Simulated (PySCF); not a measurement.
# PBE0/STO-3G run of GeH2Cl− (SMILES [Cl][GeH2-])

What is the vertical singlet–triplet gap of GeH2Cl− at PBE0/STO-3G? The job is set up through a Python script.

Program for the calculation: PySCF 2.14.0.

12 further runs of the same task are left out: 12 set aside as unsound or not needed.

**1. The system as given**

The species is GeH2Cl− (4 atoms), meant as a singlet with charge -1. As SMILES, `[Cl][GeH2-]`. Geometry: a GFN2-xTB relaxation, a rough one for these elements and not checked as a minimum.

Bond lengths: Cl1–Ge2 2.321 Å, Ge2–H3 1.756 Å, Ge2–H4 1.757 Å. Angles: Cl1–Ge2–H3 93.9°, Cl1–Ge2–H4 93.5°, H3–Ge2–H4 86.7°.

**2. A single-point energy at PBE0/STO-3G**

Contents of job.py:

```python
from pyscf import gto, dft

system = gto.M(
    atom='''
Cl    -2.959349     0.736483     1.916976
Ge     0.068521    -1.524253    -0.309613
H      0.287012     0.725768    -2.738024
H      2.603816     0.062002     1.130680
''',
    unit='bohr',
    basis='sto-3g',
    max_memory=1860,
    charge=-1,
    verbose=4,
)

mf = dft.RKS(system, xc='pbe0')
mf.grids.level = 5
mf.conv_tol = 1e-10
mf.kernel()
if not mf.converged:
    mf = mf.newton().run(mf.mo_coeff, mf.mo_occ)

etot = mf.e_tot
print('Final energy', etot)
```

Run with:

```bash
$ OMP_NUM_THREADS=1 python job.py
```

The log of the run:

```text
PySCF version 2.14.0

[INPUT] num. atoms = 4
[INPUT] num. electrons = 52
[INPUT] charge = -1
[INPUT] spin (= nelec alpha-beta = 2S) = 0
[INPUT] symmetry False subgroup None
[INPUT] Mole.unit = bohr
[INPUT] Symbol           X                Y                Z      unit          X                Y                Z       unit  Magmom
[INPUT]  1 Cl    -1.566020049959   0.389730019830   1.014420013081 AA   -2.959349000000   0.736483000000   1.916976000000 Bohr   0.0
[INPUT]  2 Ge     0.036259751669  -0.806599951276  -0.163840143805 AA    0.068521000000  -1.524253000000  -0.309613000000 Bohr   0.0
[INPUT]  3 H      0.151880209661   0.384059886015  -1.448899903752 AA    0.287012000000   0.725768000000  -2.738024000000 Bohr   0.0
[INPUT]  4 H      1.377880088629   0.032810045431   0.598330088843 AA    2.603816000000   0.062002000000   1.130680000000 Bohr   0.0

nuclear repulsion = 149.536650620342
number of shells = 15
number of NR pGTOs = 87
number of NR cGTOs = 29
basis = sto-3g
ecp = {}

******** <class 'pyscf.dft.rks.RKS'> ********
method = RKS
initial guess = minao
damping factor = 0
level_shift factor = 0
DIIS = <class 'pyscf.scf.diis.CDIIS'>
diis_start_cycle = 1
diis_space = 8
diis_damp = 0
SCF conv_tol = 1e-10
SCF conv_tol_grad = None
SCF max_cycles = 50
direct_scf = True
direct_scf_tol = 1e-13
XC library pyscf.dft.libxc version 7.0.0
    S. Lehtola, C. Steigemann, M. J.T. Oliveira, and M. A.L. Marques.,  SoftwareX 7, 1–5 (2018)
XC functionals = pbe0
radial grids:
    Treutler-Ahlrichs [JCP 102, 346 (1995); DOI:10.1063/1.469408] (M4) radial grids

becke partition: Becke, JCP 88, 2547 (1988); DOI:10.1063/1.454033
pruning grids: <function nwchem_prune>
grids dens level: 5
symmetrized grids: False
atomic radii adjust function: <function treutler_atomic_radii_adjust>
small_rho_cutoff = 0
Set gradient conv threshold to 1e-05
Initial guess from minao.
tot grids = 134864
init E= -2506.10369702475
  HOMO = -0.443752249066226  LUMO = -0.229285580349328  gap/eV = 5.83594
cycle= 1 E= -2508.9022048055  delta_E= -2.8  |g|= 0.428  |ddm|= 2.22
  HOMO = 0.362741472472207  LUMO = 0.474663912563467  gap/eV = 3.04556
cycle= 2 E= -2508.91513354913  delta_E= -0.0129  |g|= 0.396  |ddm|= 1.68
  HOMO = 0.11825236045902  LUMO = 0.402645706152117  gap/eV = 7.73874
cycle= 3 E= -2508.98900994473  delta_E= -0.0739  |g|= 0.0296  |ddm|= 0.878
  HOMO = 0.145234777836574  LUMO = 0.404285508780113  gap/eV = 7.04913
cycle= 4 E= -2508.9893776295  delta_E= -0.000368  |g|= 0.00743  |ddm|= 0.0827
  HOMO = 0.143020733602266  LUMO = 0.405175346786503  gap/eV = 7.13359
cycle= 5 E= -2508.98941755585  delta_E= -3.99e-05  |g|= 0.000706  |ddm|= 0.0232
  HOMO = 0.142739169644218  LUMO = 0.405195990897725  gap/eV = 7.14181
cycle= 6 E= -2508.98941812018  delta_E= -5.64e-07  |g|= 0.000265  |ddm|= 0.00327
  HOMO = 0.14254687644772  LUMO = 0.405172618319698  gap/eV = 7.14641
cycle= 7 E= -2508.98941821584  delta_E= -9.57e-08  |g|= 2.35e-05  |ddm|= 0.00159
  HOMO = 0.142538942131608  LUMO = 0.40516996109687  gap/eV = 7.14655
cycle= 8 E= -2508.98941821687  delta_E= -1.03e-09  |g|= 3.51e-06  |ddm|= 0.000176
  HOMO = 0.14254183680687  LUMO = 0.405170372593606  gap/eV = 7.14649
cycle= 9 E= -2508.98941821689  delta_E= -1.41e-11  |g|= 1e-06  |ddm|= 1.89e-05
  HOMO = 0.142542156777099  LUMO = 0.40517048175493  gap/eV = 7.14648
Extra cycle  E= -2508.98941821688  delta_E= 5.46e-12  |g|= 5.33e-07  |ddm|= 5.27e-06
converged SCF energy = -2508.98941821688
Final energy -2508.9894182168823
```

It took 3.9 s on 1 thread of Intel Xeon Platinum 8488C (Sapphire Rapids), shared host; peak memory 0.24 GiB.

**3. The triplet, same level**

Contents of calc.py:

```python
from pyscf import gto, dft

mol = gto.M(
    atom='''
Cl    -1.566020     0.389730     1.014420
Ge     0.036260    -0.806600    -0.163840
H      0.151880     0.384060    -1.448900
H      1.377880     0.032810     0.598330
''',
    basis='sto-3g',
    verbose=4,
    charge=-1,
    max_memory=1860,
    spin=2,
)

calc0 = dft.UKS(mol)
calc0.xc = 'pbe0'
calc0.grids.level = 5
calc0.conv_tol = 1e-10
calc0.kernel()
if not calc0.converged:
    calc0 = calc0.newton().run(calc0.mo_coeff, calc0.mo_occ)

energy = calc0.e_tot
print(f'total energy: {energy:.8f} hartree')
```

Run with:

```bash
$ OMP_NUM_THREADS=1 python calc.py
```

The log of the run:

```text
PySCF version 2.14.0

[INPUT] num. atoms = 4
[INPUT] num. electrons = 52
[INPUT] charge = -1
[INPUT] spin (= nelec alpha-beta = 2S) = 2
[INPUT] symmetry False subgroup None
[INPUT] Mole.unit = angstrom
[INPUT] Symbol           X                Y                Z      unit          X                Y                Z       unit  Magmom
[INPUT]  1 Cl    -1.566020000000   0.389730000000   1.014420000000 AA   -2.959348905591   0.736482962527   1.916975975281 Bohr   0.0
[INPUT]  2 Ge     0.036260000000  -0.806600000000  -0.163840000000 AA    0.068521469277  -1.524253092074  -0.309612728249 Bohr   0.0
[INPUT]  3 H      0.151880000000   0.384060000000  -1.448900000000 AA    0.287011603799   0.725768215400  -2.738024181882 Bohr   0.0
[INPUT]  4 H      1.377880000000   0.032810000000   0.598330000000 AA    2.603815832516   0.062001914147   1.130679832111 Bohr   0.0

nuclear repulsion = 149.536647509415
number of shells = 15
number of NR pGTOs = 87
number of NR cGTOs = 29
basis = sto-3g
ecp = {}

[... 33 lines left out ...]
[... the frontier-level lines of each cycle are left out ...]
[... 11 lines left out ...]
[... 11 lines left out ...]
[... 11 lines left out ...]
[... 11 lines left out ...]
[... 11 lines left out ...]
[... 11 lines left out ...]
[... 11 lines left out ...]
[... 11 lines left out ...]
[... 1 line left out ...]
cycle= 17 E= -2508.79974532586  delta_E= -3.17e-07  |g|= 8.09e-05  |ddm|= 0.00347


cycle= 18 E= -2508.79974582385  delta_E= -4.98e-07  |g|= 5.71e-05  |ddm|= 0.00845


cycle= 19 E= -2508.79974592753  delta_E= -1.04e-07  |g|= 1.62e-05  |ddm|= 0.00477


cycle= 20 E= -2508.79974593266  delta_E= -5.13e-09  |g|= 1.2e-05  |ddm|= 0.00102


cycle= 21 E= -2508.79974593307  delta_E= -4.15e-10  |g|= 4.49e-06  |ddm|= 0.000229


cycle= 22 E= -2508.79974593316  delta_E= -9.05e-11  |g|= 2.94e-06  |ddm|= 3.97e-05


Extra cycle  E= -2508.79974593323  delta_E= -6.68e-11  |g|= 3.58e-06  |ddm|= 2.63e-05
converged SCF energy = -2508.79974593323  <S^2> = 2.0011599  2S+1 = 3.0007732
total energy: -2508.79974593 hartree
```

Run time: 11 s. Hardware: 1 thread of Intel Xeon Platinum 8488C (Sapphire Rapids), shared host; peak memory 0.25 GiB.

**4. Outcome**

At PBE0/STO-3G:

```
                                                      quantity           value
                                         singlet: total energy  -2508.98942 Eh
                                          singlet: HOMO energy         3.88 eV
                                          singlet: LUMO energy        11.03 eV
singlet: HOMO–LUMO gap (to an unbound level, set by the basis)         7.15 eV
                                         triplet: total energy  -2508.79975 Eh
                   triplet: HOMO energy (highest over α and β)         8.41 eV
                                                 triplet: ⟨S²⟩           2.001
              vertical energy of the triplet above the singlet        5.161 eV
```

In words: At this shape the triplet lies 5.16 eV (498 kJ/mol) above the singlet. For an anion a state so high probably lies above electron detachment. In a minimal basis such a difference can be off by several eV, whatever the method. Mulliken charges (singlet) run from -0.55 on Cl1 to +0.00 on Ge2. The HOMO (singlet) lies at positive energy, 3.88 eV; only total energies tell whether the electron is bound. Mulliken charges (triplet) run from -0.58 on Cl1 to -0.08 on Ge2. The HOMO (triplet) lies at positive energy, 8.41 eV; only total energies tell whether the electron is bound.
